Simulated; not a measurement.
# ZnSn3N2: from a guess to a relaxed structure, part 2 of 4

The task: take a trial cell of ZnSn3N2 to zero force and stress.

DFT PBE, scalar-relativistic, plane waves, PAW.

### Step 4. Another rough relaxation

The end of the coarse run is made exact in the group found at a tolerance of 0.06 Å and reduced to its primitive cell.

input.yaml

```yaml
crystal:
  lattice:
    - [5.5556404219, 0.0, 0.0]
    - [-2.7778202109, 4.8113257396, 0.0]
    - [0.0, 0.0, 5.7161964414]
  atoms:
    - { symbol: Zn, position: [0.0, 0.0, 0.0] }
    - { symbol: Sn, position: [0.0, 0.0, 0.5] }
    - { symbol: Sn, position: [0.3333333333, 0.6666666667, 0.0] }
    - { symbol: Sn, position: [0.3333333333, 0.6666666667, 0.5] }
    - { symbol: "N", position: [0.6666666667, 0.3333333333, 0.0971424278] }
    - { symbol: "N", position: [0.6666666667, 0.3333333333, 0.9028575722] }
basis:
  ecutwfc: 420
kpoints:
  mp_grid: { grid: [6, 6, 4] }
hamiltonian:
  xc: pbe
scf:
  occupations: { method: gaussian, width: 0.1 }
  lower_state_search: "off"
output:
  forces: true
  stress: true
  eigenvalues: true
relax:
  adjacent_minimum: "off"
  f_tol: 0.04
  max_steps: 70
  cell: { stress_tol: 0.4 }
```

Run with:

```
> dft run input.yaml --threads 1 --pin off --max-ram 2560MiB --backend cpu --events-out ev --progress --plain --runs-dir out
```

The log of the run:

```text
Warning: RAYON_NUM_THREADS=1 ignored (pool sized by the plan → 1); use --threads N
Engine: dft, x86_64-unknown-linux-gnu
Pseudopotentials: kind: paw
Pseudopotential: Zn, paw, valence charge 12, recommended cutoff 420 eV (normal), Zn.paw
Pseudopotential: Sn, paw, valence charge 14, recommended cutoff 420 eV (normal), Sn.paw
Pseudopotential: N, paw, valence charge 5, recommended cutoff 420 eV (normal), N.paw
Functional definition: PBE
  parameter kappa = 0.804
  parameter beta = 0.06672455060314922
  exchange = pbe_x(kappa = kappa, mu = beta*pi^2/3)
  correlation = pbe_c(beta = beta)
Crystal: 6 atoms, lattice volume = 152.794 Å³
Basis set: ecut = 420 eV, 3031 PW (Γ), exchange–correlation on 80×80×80 points (8 copies of the dense FFT grid, shifted against one another)
Bands: 39, of which v1, the nominal top of the filled ones, is band 32 counted from 1 (31 counted from 0)
Symmetry: 12 space group operations
Space group: P-6m2 (ITA 187), of the structure as read, at distance tolerance 5.3e-5 Å
k-points: 21 of 144 (time reversal used)
Non-local potential: Zn, projectors of the file, l = 0: 2, l = 1: 2, l = 2: 3, l = 3: 1
Non-local potential: Sn, projectors of the file, l = 0: 2, l = 1: 2, l = 2: 2, l = 3: 2
Non-local potential: N, projectors of the file, l = 0: 2, l = 1: 2, l = 2: 1
PAW form: soft (Blöchl's): semilocal exchange-correlation on the pseudo side does not see the compensation charge
PAW one-centre angular grid: Zn, 590 points (default); XC on 64 Gauss nodes
PAW one-centre angular grid: Sn, 590 points (default); XC on 64 Gauss nodes
PAW one-centre angular grid: N, 110 points (default); XC on 64 Gauss nodes
Initial density: superposition of atomic densities (neutral atoms: chi_scale 0, normalization atom), corrected by the library's trained network
Initial wavefunctions: pseudopotential atomic-orbital guess
Functional: x = pbe(κ = 0.804, μ = 0.2195149727645171), c = pbe(β = 0.06672455060314922)
SCF iter   1: F=—  HF=-22157.380191 eV  |F-HF|=—  |Δ(HF+E_count)|=         —  Δρ=6.69e-3  dr2=1.66e-1  ethr=1.77e-3  ⟨swp⟩=7.1  Hψ=3882  notcnv=0
preconditioner: auto → LDOS  [metal: Δε(μ)=0.032 eV  Ē_g=15.879 eV  σ=0.100 eV  W_gap=0.18  n_scr=28 (ndim 8)  ℏωp=24.0 eV  f_vac=0.047  D(μ)=2.97/eV (n_scr^D=20)  β→1.0]
SCF iter   2: F=—  HF=-22157.331423 eV  |F-HF|=—  |Δ(HF+E_count)|=   4.88e-2  Δρ=2.27e-3  dr2=8.33e-3  ethr=2.59e-4  ⟨swp⟩=2.4  Hψ=1440  notcnv=0  defer=39
SCF iter   3: F=—  HF=-22157.331221 eV  |F-HF|=—  |Δ(HF+E_count)|=   2.02e-4  Δρ=1.49e-3  dr2=2.96e-3  ethr=1.30e-5  ⟨swp⟩=2.0  Hψ=1456  notcnv=0  defer=39
SCF iter   4: F=—  HF=-22157.330833 eV  |F-HF|=—  |Δ(HF+E_count)|=   3.87e-4  Δρ=1.22e-3  dr2=1.51e-3  ethr=4.62e-6  ⟨swp⟩=2.0  Hψ=1077  notcnv=0  defer=39
SCF iter   5: F=—  HF=-22157.330225 eV  |F-HF|=—  |Δ(HF+E_count)|=   6.09e-4  Δρ=4.75e-4  dr2=2.44e-4  ethr=2.36e-6  ⟨swp⟩=2.0  Hψ=1131  notcnv=0  defer=38
SCF iter   6: F=—  HF=-22157.330131 eV  |F-HF|=—  |Δ(HF+E_count)|=   9.34e-5  Δρ=1.54e-4  dr2=2.67e-5  ethr=3.81e-7  ⟨swp⟩=2.5  Hψ=1329  notcnv=0  defer=38
SCF iter   7: F=—  HF=-22157.330104 eV  |F-HF|=—  |Δ(HF+E_count)|=   2.78e-5  Δρ=2.29e-5  dr2=7.01e-7  ethr=4.17e-8  ⟨swp⟩=2.0  Hψ=1033  notcnv=0  defer=38
SCF iter   8: F=-22157.330103 eV  HF=-22157.330103 eV  |F-HF|=1.18e-8  |Δ(HF+E_count)|=   1.03e-7  Δρ=3.59e-6  dr2=3.61e-8  ethr=1.56e-10  ⟨swp⟩=11.2  Hψ=4122  notcnv=0
SCF 1 converged in 8 iterations: F = -22157.330103 eV  dr2 = 3.61e-8
relax step   1: F+E_penalty+E_count = -22157.33010341 eV  Δ(F+E_penalty+E_count) = +0.000e0 eV  max|allowed force component| = 2.206e-1 eV/Å  Δτ_max = 0.0000 Å  P = +1.054 GPa  Ω = 152.794 Å³  (8 SCF iters, dr2 threshold 1.00e-7 eV, accepted)
Crystal: 6 atoms, lattice volume = 157.204 Å³
Basis set: ecut = 420 eV, 3103 PW (Γ), exchange–correlation on 80×80×80 points (8 copies of the dense FFT grid, shifted against one another)
Initial density: handed on by an earlier stage of this run
Initial wavefunctions: those handed on with the density
iter 1 solved again at ethr=2.73e-5 eV; its pass at ethr=3.10e-3 eV (dr2=1.75e-2 eV) is discarded
SCF iter   1: F=—  HF=-22157.358518 eV  |F-HF|=—  |Δ(HF+E_count)|=         —  Δρ=3.40e-3  dr2=1.78e-2  ethr=2.73e-5  ⟨swp⟩=1.7  Hψ=4449  notcnv=0
preconditioner: auto → LDOS  [insulator: Δε(μ)=0.106 eV  Ē_g=15.340 eV  σ=0.100 eV  W_gap=0.50  n_scr=28 (ndim 8)  ℏωp=23.3 eV  f_vac=0.047  D(μ)=2.53/eV (n_scr^D=20)  ε∞_Penn≈3.3  β→1.0]
SCF iter   2: F=—  HF=-22157.353616 eV  |F-HF|=—  |Δ(HF+E_count)|=   4.90e-3  Δρ=8.96e-4  dr2=8.32e-4  ethr=2.73e-5  ⟨swp⟩=2.0  Hψ=1174  notcnv=0
SCF iter   3: F=—  HF=-22157.353935 eV  |F-HF|=—  |Δ(HF+E_count)|=   3.19e-4  Δρ=9.79e-4  dr2=9.05e-4  ethr=1.30e-6  ⟨swp⟩=2.1  Hψ=1162  notcnv=0
SCF iter   4: F=—  HF=-22157.353488 eV  |F-HF|=—  |Δ(HF+E_count)|=   4.48e-4  Δρ=1.86e-4  dr2=4.02e-5  ethr=1.30e-6  ⟨swp⟩=2.0  Hψ=1165  notcnv=0
SCF iter   5: F=—  HF=-22157.353425 eV  |F-HF|=—  |Δ(HF+E_count)|=   6.25e-5  Δρ=2.53e-5  dr2=1.35e-6  ethr=6.28e-8  ⟨swp⟩=2.0  Hψ=1125  notcnv=0
SCF iter   6: F=-22157.353425 eV  HF=-22157.353425 eV  |F-HF|=1.27e-7  |Δ(HF+E_count)|=   3.77e-7  Δρ=9.78e-6  dr2=1.42e-7  ethr=9.37e-10  ⟨swp⟩=8.2  Hψ=3917  notcnv=0
SCF 2 converged in 6 iterations: F = -22157.353425 eV  dr2 = 1.42e-7
relax step   2: F+E_penalty+E_count = -22157.35342530 eV  Δ(F+E_penalty+E_count) = -2.332e-2 eV  max|allowed force component| = 3.666e-2 eV/Å  Δτ_max = 0.0126 Å  P = -0.193 GPa  Ω = 157.204 Å³  energy of the carried Pulay correction = -3.685e-3 eV  (6 SCF iters, dr2 threshold 6.00e-7 eV, accepted)
Initial wavefunctions: pseudopotential atomic-orbital guess (no wavefunctions were taken with the density)
iter 1 solved again at ethr=1.69e-7 eV; its pass at ethr=3.10e-3 eV (dr2=1.08e-4 eV) is discarded
SCF iter   1: F=—  HF=-22157.356463 eV  |F-HF|=—  |Δ(HF+E_count)|=         —  Δρ=1.97e-4  dr2=3.18e-6  ethr=1.69e-7  ⟨swp⟩=3.3  Hψ=5866  notcnv=0
preconditioner: auto → LDOS  [metal: Δε(μ)=0.058 eV  Ē_g=15.702 eV  σ=0.100 eV  W_gap=0.31  n_scr=28 (ndim 8)  ℏωp=23.7 eV  f_vac=0.046  D(μ)=2.69/eV (n_scr^D=20)  β→1.0]
SCF iter   2: F=—  HF=-22157.357377 eV  |F-HF|=—  |Δ(HF+E_count)|=   9.14e-4  Δρ=4.21e-5  dr2=1.71e-6  ethr=4.98e-9  ⟨swp⟩=2.0  Hψ=1499  notcnv=0
SCF iter   3: F=—  HF=-22157.357376 eV  |F-HF|=—  |Δ(HF+E_count)|=   1.24e-6  Δρ=3.96e-5  dr2=1.44e-6  ethr=2.68e-9  ⟨swp⟩=2.0  Hψ=1264  notcnv=0
SCF iter   4: F=—  HF=-22157.357376 eV  |F-HF|=—  |Δ(HF+E_count)|=   3.68e-7  Δρ=1.42e-5  dr2=1.91e-7  ethr=2.25e-9  ⟨swp⟩=2.0  Hψ=1005  notcnv=0
SCF iter   5: F=—  HF=-22157.357376 eV  |F-HF|=—  |Δ(HF+E_count)|=   1.33e-8  Δρ=3.56e-6  dr2=1.22e-8  ethr=2.98e-10  ⟨swp⟩=2.0  Hψ=1039  notcnv=0
SCF iter   6: F=-22157.357376 eV  HF=-22157.357376 eV  |F-HF|=1.93e-10  |Δ(HF+E_count)|=  1.93e-10  Δρ=4.63e-7  dr2=3.88e-10  ethr=6.00e-12  ⟨swp⟩=5.9  Hψ=3032  notcnv=0
SCF 3 converged in 6 iterations: F = -22157.357376 eV  dr2 = 3.88e-10
relax step   3: F+E_penalty+E_count = -22157.35737617 eV  Δ(F+E_penalty+E_count) = -3.951e-3 eV  max|allowed force component| = 4.140e-2 eV/Å  Δτ_max = 0.0000 Å  P = -0.155 GPa  Ω = 157.204 Å³  stress off target by 2.06e-1 GPa  SCF on the basis re-selected at this cell (its energy is not comparable with the rows above)  (6 SCF iters)
basis re-selected at this cell: Δ(F+E_penalty+E_count) = -3.951e-3 eV, ΔP = +0.038 GPa vs the last step (what re-selecting the basis moved, of the pressure what is left beyond the Pulay correction that the steps carried, after the strain that the cell walked since its last selection, with what the two solves' SCF thresholds leave and, on support functions, any second-order correction that the steps lacked; it is no measure of the basis error at this ecutwfc). This SCF's stress stands 2.06e-1 GPa from its target on what of the cell is left free (relax.cell.stress_tol is 4.00e-1 GPa) and its largest allowed force component is 4.14e-2 eV/Å (relax.f_tol is 4.00e-2 eV/Å): not within both, so this SCF does not close the relaxation
iter 1 solved again at ethr=1.60e-8 eV; its pass at ethr=3.10e-3 eV (dr2=1.03e-5 eV) is discarded
SCF iter   1: F=—  HF=-22157.357428 eV  |F-HF|=—  |Δ(HF+E_count)|=         —  Δρ=1.18e-4  dr2=1.19e-5  ethr=1.60e-8  ⟨swp⟩=2.0  Hψ=3622  notcnv=0
preconditioner: auto → LDOS  [metal: Δε(μ)=0.058 eV  Ē_g=15.700 eV  σ=0.100 eV  W_gap=0.31  n_scr=28 (ndim 8)  ℏωp=23.7 eV  f_vac=0.046  D(μ)=2.69/eV (n_scr^D=20)  β→1.0]
SCF iter   2: F=—  HF=-22157.357371 eV  |F-HF|=—  |Δ(HF+E_count)|=   5.71e-5  Δρ=3.75e-5  dr2=1.68e-6  ethr=1.60e-8  ⟨swp⟩=2.0  Hψ=1462  notcnv=0
SCF iter   3: F=-22157.357371 eV  HF=-22157.357371 eV  |F-HF|=3.36e-9  |Δ(HF+E_count)|=   5.70e-7  Δρ=3.72e-6  dr2=1.38e-8  ethr=1.67e-10  ⟨swp⟩=3.7  Hψ=3490  notcnv=0
SCF 4 converged in 3 iterations: F = -22157.357371 eV  dr2 = 1.38e-8
relax step   4: F+E_penalty+E_count = -22157.35737061 eV  Δ(F+E_penalty+E_count) = +5.561e-6 eV  max|allowed force component| = 5.529e-2 eV/Å  Δτ_max = 0.0004 Å  P = -0.195 GPa  Ω = 157.204 Å³  (3 SCF iters, dr2 threshold 1.07e-7 eV, rejected (line search))
iter 1 solved again at ethr=4.59e-9 eV; its pass at ethr=3.10e-3 eV (dr2=2.94e-6 eV) is discarded
SCF iter   1: F=—  HF=-22157.357439 eV  |F-HF|=—  |Δ(HF+E_count)|=         —  Δρ=6.35e-5  dr2=3.42e-6  ethr=4.59e-9  ⟨swp⟩=2.0  Hψ=3650  notcnv=0
preconditioner: auto → LDOS  [metal: Δε(μ)=0.058 eV  Ē_g=15.701 eV  σ=0.100 eV  W_gap=0.31  n_scr=28 (ndim 8)  ℏωp=23.7 eV  f_vac=0.046  D(μ)=2.69/eV (n_scr^D=20)  β→1.0]
SCF iter   2: F=—  HF=-22157.357383 eV  |F-HF|=—  |Δ(HF+E_count)|=   5.56e-5  Δρ=2.01e-5  dr2=4.74e-7  ethr=4.59e-9  ⟨swp⟩=2.0  Hψ=1466  notcnv=0
SCF iter   3: F=—  HF=-22157.357383 eV  |F-HF|=—  |Δ(HF+E_count)|=   1.58e-7  Δρ=3.89e-6  dr2=1.42e-8  ethr=7.40e-10  ⟨swp⟩=2.0  Hψ=1426  notcnv=0
SCF iter   4: F=—  HF=-22157.357383 eV  |F-HF|=—  |Δ(HF+E_count)|=  1.82e-11  Δρ=3.51e-6  dr2=1.15e-8  ethr=6.00e-12  ⟨swp⟩=5.5  Hψ=2892  notcnv=0
SCF iter   5: F=-22157.357383 eV  HF=-22157.357383 eV  |F-HF|=3.25e-9  |Δ(HF+E_count)|=   5.05e-9  Δρ=1.39e-6  dr2=1.84e-9  ethr=6.00e-12  ⟨swp⟩=3.0  Hψ=2838  notcnv=0
SCF 5 converged in 5 iterations: F = -22157.357383 eV  dr2 = 1.84e-9
relax step   5: F+E_penalty+E_count = -22157.35738310 eV  Δ(F+E_penalty+E_count) = -6.932e-6 eV  max|allowed force component| = 2.051e-3 eV/Å  Δτ_max = 0.0002 Å  P = -0.173 GPa  Ω = 157.204 Å³  (5 SCF iters, accepted)
iter 1 solved again at ethr=1.73e-7 eV; its pass at ethr=3.10e-3 eV (dr2=1.11e-4 eV) is discarded
SCF iter   1: F=—  HF=-22157.357430 eV  |F-HF|=—  |Δ(HF+E_count)|=         —  Δρ=1.78e-6  dr2=2.31e-9  ethr=1.73e-7  ⟨swp⟩=3.3  Hψ=5862  notcnv=0
eigensolver tolerance schedule: the retry pair's looser diagonalisation over-reported the residual by 47910.30 of it (diagonalisation noise at an unbounded share of the residual, at the tolerance the schedule requests for it); recorded, not acted on — ethr = c·dr2/N_el stays at c = 1.0e-1
SCF iter   2: F=—  HF=-22157.357383 eV  |F-HF|=—  |Δ(HF+E_count)|=   4.72e-5  Δρ=3.18e-6  dr2=8.13e-9  ethr=3.61e-12  ⟨swp⟩=10.1  Hψ=4789  notcnv=0
SCF iter   3: F=-22157.357383 eV  HF=-22157.357383 eV  |F-HF|=2.47e-10  |Δ(HF+E_count)|=   4.33e-9  Δρ=8.27e-7  dr2=4.34e-10  ethr=3.61e-12  ⟨swp⟩=3.1  Hψ=2871  notcnv=0
SCF 6 converged in 3 iterations: F = -22157.357383 eV  dr2 = 4.34e-10
relax step   6: F+E_penalty+E_count = -22157.35738310 eV  Δ(F+E_penalty+E_count) = -2.172e-9 eV  max|allowed force component| = 2.052e-3 eV/Å  Δτ_max = 0.0000 Å  P = -0.173 GPa  Ω = 157.204 Å³  stress off target by 2.08e-1 GPa  SCF on the basis re-selected at this cell (its energy is not comparable with the rows above)  (3 SCF iters)
basis re-selected at this cell: Δ(F+E_penalty+E_count) = -2.172e-9 eV, ΔP = -0.000 GPa vs the last step (what re-selecting the basis moved, of the pressure what is left beyond the Pulay correction that the steps carried, after the strain that the cell walked since its last selection, with what the two solves' SCF thresholds leave and, on support functions, any second-order correction that the steps lacked; it is no measure of the basis error at this ecutwfc). This SCF's stress stands 2.08e-1 GPa from its target on what of the cell is left free (relax.cell.stress_tol is 4.00e-1 GPa) and its largest allowed force component is 2.05e-3 eV/Å (relax.f_tol is 4.00e-2 eV/Å): within both
SCF converged after 3 iterations
Free energy (F): -22157.357383 eV
Harris-Foulkes:  -22157.357383 eV  (|F-HF|=2.47e-10)
Internal energy: -22157.343916 eV  (E = F + TS)
E sigma→0 (E₀):  -22157.350649 eV
Entropy (-TS):   -0.013467 eV (-2.245 meV/atom)
Fermi energy:    6.428445 eV
--- Per-component energies (eV) ---
  E_band       = -467.319761
  E_kinetic    = 937.420633
  E_local      = -5845.006350  (includes V_loc(G=0)·N_el)
  E_nonlocal   = 610.024326
  E_hartree    = 2902.487387
  E_xc         = -1397.964884
  E_vxc        = -482.334396  (∫ρ·V_xc dr)
  E_paw        = -14485.859891  (= ΣΔE_a)
  E_vpaw       = -1492.398482  (= ΣTr[D̂ρ^β])
  E_aug_tail   = -0.000188  (compensation charges beyond the density's cutoff)
  E_ewald      = -4878.444949
  E_smearing   = -0.013467  (= −TS)
  E_closure    = 0.000000  (closes the sum)
  Σ components = -22157.357383   (vs F -22157.357383, Δ=0.00e0)
--- Forces (eV/Å), atoms counted from 1 ---
  atom   1  Zn    -0.00000000    -0.00000000    -0.00000000
  atom   2  Sn     0.00000000     0.00000000     0.00000000
  atom   3  Sn     0.00000000     0.00000000     0.00000000
  atom   4  Sn    -0.00000000    -0.00000000    -0.00000000
  atom   5  N     -0.00000000     0.00000000    -0.00205229
  atom   6  N      0.00000000     0.00000000     0.00205229
  max |Σ_I F_I| component: 9.71e-17 eV/Å
--- Stress (GPa, compression-positive) ---
       -0.208319       0.000000      -0.000000
       -0.000000      -0.208319      -0.000000
        0.000000      -0.000000      -0.101912
  P = ⅓ Tr σ = -0.1728 GPa (-1.728 kbar)
--- Band table (eV; the first three rows and the last of 21) ---
  k-point 0: bands = ["-17.8069", "-15.2633", "-15.1812", "-15.1812", "-15.1319", "-15.1319", "-14.9654", "-14.9654", "-14.9503", "-14.9323", "-14.9323", "-14.8091", "-14.8091", "-14.7758", "-14.7758", "-14.6908", "-3.3626", "-2.9630", "-1.5684", "-1.5684", "-0.8009", "-0.4491", "-0.4491", "-0.4136", "-0.4136", "0.2060", "0.7558", "2.1016", "3.2757", "4.5989", "4.5989", "6.3826", "6.4714", "7.5076", "7.5076", "7.8698", "7.8698", "8.3428", "8.3428"]
  k-point 1: bands = ["-17.8068", "-15.2053", "-15.1811", "-15.1811", "-15.1208", "-15.1208", "-14.9654", "-14.9654", "-14.9516", "-14.9331", "-14.9331", "-14.8093", "-14.8093", "-14.7870", "-14.7870", "-14.7485", "-3.4514", "-2.6120", "-1.5653", "-1.5653", "-0.8677", "-0.4543", "-0.4543", "-0.4133", "-0.4133", "-0.2429", "0.4567", "1.7456", "4.5608", "4.8666", "4.8666", "5.2110", "6.9084", "6.9084", "7.4669", "7.4669", "8.8942", "8.8942", "9.0463"]
  k-point 2: bands = ["-17.8067", "-15.1810", "-15.1810", "-15.1237", "-15.1088", "-15.1088", "-14.9653", "-14.9653", "-14.9591", "-14.9342", "-14.9342", "-14.8235", "-14.8094", "-14.8094", "-14.7988", "-14.7988", "-3.5015", "-1.8867", "-1.6283", "-1.5622", "-1.5622", "-0.5455", "-0.4594", "-0.4594", "-0.4130", "-0.4130", "0.4561", "1.7657", "3.8319", "5.3873", "5.3873", "6.0873", "6.0873", "7.2679", "7.2679", "8.1637", "8.4761", "9.5350", "9.5350"]
  k-point 20: bands = ["-17.8057", "-15.1805", "-15.1779", "-15.1250", "-15.1089", "-15.1088", "-14.9993", "-14.9738", "-14.9583", "-14.9367", "-14.9299", "-14.8228", "-14.8038", "-14.8014", "-14.7966", "-14.7730", "-3.3747", "-2.0980", "-1.6930", "-0.9518", "-0.6747", "-0.5743", "-0.5423", "-0.4856", "-0.4540", "-0.3867", "-0.0451", "0.1207", "2.4580", "4.3612", "5.6559", "7.4599", "7.5522", "8.0231", "8.4347", "8.6305", "9.0304", "10.0317", "10.3703"]
--- Relaxed structure (4 steps of the walk, 3 accepted, 2 SCFs on fresh bases) ---
  F+E_penalty+E_count = -22157.35738310 eV   max|allowed force component| = 2.052e-3 eV/Å   (the final SCF, on the basis selected at the relaxed cell)
  cell:  # Å, volume = 157.2045 Å³
    - [5.568110340833893, -2.893223851195177e-11, -2.7249576238535346e-18]
    - [-2.7840551703918903, 4.822125006251447, 1.3624788119145066e-18]
    - [-2.8037079237757352e-18, 1.6474121808990245e-33, 5.854887481767912]
  atoms:
    - { symbol: Zn, position: [-1.387867662153683e-33, -2.129603221421154e-33, -3.516655524458928e-34] }
    - { symbol: Sn, position: [7.2222372914521344e-34, 4.4751967447537415e-33, 0.5] }
    - { symbol: Sn, position: [0.3333333333333333, 0.6666666666666665, -3.6323877202550628e-34] }
    - { symbol: Sn, position: [0.3333333333333333, 0.6666666666666665, 0.5] }
    - { symbol: N, position: [0.6666666666666666, 0.33333333333333326, 0.09496662615920118] }
    - { symbol: N, position: [0.6666666666666666, 0.33333333333333326, 0.905033373840799] }
```

Wall time 96 s (1 thread of Intel Xeon Platinum 8259CL at 2.50GHz (Skylake/Cascade Lake), shared host); peak memory 0.49 GiB.

Step by step:

```
step  E - E(step 1) (eV/cell)  largest force component (eV/Å)  pressure (GPa)  volume (Å³)
   1                   0.0000                          0.2206            1.05       152.79
   2                  -0.0233                          0.0367           -0.19       157.20
   3                  -0.0273                          0.0414           -0.16       157.20
   4                  -0.0273                          0.0553           -0.19       157.20
   5                  -0.0273                          0.0021           -0.17       157.20
   6                  -0.0273                          0.0021           -0.17       157.20
```

Step 1 is the start. Steps 3, 6 each repeat the geometry before them on a plane-wave basis chosen anew, so the energy can jump there without any move. Step 4 was tried and not accepted.

|  | before | after | change |
| --- | --- | --- | --- |
| a (Å) | 5.556 | 5.568 | +0.2 % |
| b (Å) | 5.556 | 5.568 | +0.2 % |
| c (Å) | 5.716 | 5.855 | +2.4 % |
| volume (Å³/atom) | 25.47 | 26.20 | +2.9 % |
| shortest distance (Å) | 1.111 | 1.112 | +0.1 % |
| space group (0.01 Å) | P-6m2 | P-6m2 | same |

The run keeps the 12 symmetry operations of the start, so it could not have lowered the symmetry.

[end of part 2 of 4]
